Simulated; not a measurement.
# Ionising americium step by step, Am⁴⁸⁺ to Am⁷¹⁺

The task here is to estimate one member of a computed series from the others.

The numbers are computed with a radial shooting solver on a logarithmic mesh, Libxc functionals (non-relativistic Kohn-Sham, LB94 model potential, spin-polarised, spherical densities, point nucleus; open shells are filled with parallel spins first), except any that are marked as measured or tabulated.

## Starting point

```
element             : americium (Z = 95)
charges             : 48 to 71
first configuration : [Kr] 4d10 4f1
last configuration  : [Ar] 3d6
```

Outer shells as boxes (Hund's rule):

Am⁴⁸⁺
```
[Kr] core
4d [↑↓][↑↓][↑↓][↑↓][↑↓]
4f [↑ ][  ][  ][  ][  ][  ][  ]
```

Am⁷¹⁺
```
[Ar] core
3d [↑↓][↑ ][↑ ][↑ ][↑ ]
```

LB94 adds a gradient term to the LDA potential that gives it a −1/r tail. It is a model potential with no energy functional, so Etot and Exc are not given.

The first run:

The run's settings:

```text
Z 95
configuration [Kr] 4d10 4f1
relativity non-relativistic
functional lda,pw
model_potential LB94
spin polarised
nucleus point
```

Steps of the session up to this table: Am⁴⁸⁺, [Kr] 4d10 4f1.

One table of the session follows, with a row left open; its other results are not shown here.

Sizes of the orbitals, from the radial functions (bohr):

| level | <r> | outermost maximum (interpolated) | 90 % within | nodes |
| --- | --- | --- | --- | --- |
| 4s up | 0.3267 | 0.321 | 0.461 | 3 |
| 4s down | 0.3268 | 0.321 | 0.461 | 3 |
| 4p up | 0.3225 | 0.315 | 0.459 | 2 |
| 4p down | 0.3226 | 0.315 | 0.459 | 2 |
| 4d up | 0.3102 | 0.299 | 0.451 | 1 |
| 4d down | ? | ? | ? | ? |
| 4f up | 0.2809 | 0.241 | 0.418 | 0 |
| 4f down | 0.2809 | 0.240 | 0.418 | 0 |

Estimate the missing values for 4d down.

**Answer.** <r>: 0.3103; outermost maximum (interpolated): 0.299; 90 % within: 0.452; nodes: 1. In the column «<r>» it lies between 4d up (0.3102) and 4p up (0.3225).

Limits of these values: Relativity is left out here, which matters for elements this heavy. Open shells are spherical and high-spin; term and fine-structure splittings are not resolved.

Run times: 24 timed runs behind this took 0.1 to 0.16 s of wall time each (median 0.14 s), on one thread (processor not recorded).
